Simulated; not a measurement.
HfB:

```xyz
2
Lattice="0.0000 2.3100 2.3100 2.3100 0.0000 2.3100 2.3100 2.3100 0.0000" Properties=species:S:1:pos:R:3 pbc="T T T"
Hf    2.3100    2.3100    2.3100
B     0.0000    0.0000    0.0000
```

Base run:

- Program: an electronic-structure code
- Functional: PBE
- Potentials or basis: built-in PAW
- Cutoff: 420 eV (not typed: the program's choice for these potentials)
- k mesh: 10 × 10 × 10
- Occupations: fermi-dirac, width 0.05 eV
- Spin: no spin polarisation

Its results: band gap on the k mesh none (metal or under the smearing width); pressure 29.6 GPa.

Question: The run is repeated on the same cell with these changes: functional from PBE to PBEsol. What comes out?

Answer: Band gap on the k mesh none (metal or under the smearing width); pressure 23.2 GPa.

PBEsol binds more tightly than PBE, so the same cell stands under less pressure.

Caveats: spin-orbit coupling is left out, which moves the levels of the heavy elements; the pressure on the cell as given is tens of GPa (some runs); so large a pressure means that the cell lies far from this level's equilibrium, or that cutoff or potentials fall short (some runs); the PAW data sets come from PBE, with cores solved anew for the run's functional, which leaves a small shift of forces and pressure (some runs).

Wall times with 2 atoms in the input: PBE band structure, 1.6 s; PBEsol band structure, 1.6 s. They ran on 2 threads of Arm Neoverse V2. Launch command: `dft run input.yaml --threads 2 --pin off --max-ram 5632MiB --backend cpu --events-out ev --progress --plain --runs-dir out`. Each time covers all that its run computed. The hosts were shared with other jobs. The program was a development build.
